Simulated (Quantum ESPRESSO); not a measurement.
# IrRu: equation of state with PBEsol

The system is IrRu.

```xyz
2
Lattice="1.3481 0.7784 4.4258 -1.3481 0.7784 4.4258 0.0000 -1.5567 4.4258" Properties=species:S:1:pos:R:3 pbc="T T T"
Ir    0.0000    0.0000    0.0000
Ru    0.0000    0.0000    6.6387
```

The cell comes from a database or a generator and needn't be the stable form of this composition.

```json
{
  "Program": "Quantum ESPRESSO 7.5",
  "Task": "equation of state",
  "Functional": "PBEsol",
  "Potentials or basis": "GBRV 1.5 PBEsol",
  "Cutoff": "612 eV",
  "Density cutoff": "4898 eV",
  "k mesh": "11 × 11 × 11",
  "Occupations": "fermi-dirac, width 0.05 eV",
  "Spin": "no spin polarisation"
}
```

| Item | Value |
| --- | --- |
| Equilibrium volume | 13.69 Å³/atom |
| Bulk modulus at fixed shape and positions | 367 GPa |
| Pressure derivative of the bulk modulus | 5.0 |

Energy against volume, from the lowest point:
```csv
volume (Å³/atom),energy (meV/atom)
13.096,31.76
13.375,8.42
13.654,0.00
13.932,4.79
14.211,21.29
14.490,48.15
14.768,84.17
```

All runs of the series together: 14 min on 2 threads of AMD EPYC 7571 (shared host).

Caveat: the cell was scaled at fixed shape and fractional positions, which overstates the stiffness of a crystal with free parameters, most of all of layers and chains. Spin-orbit coupling is left out, which matters for the levels of Ir.
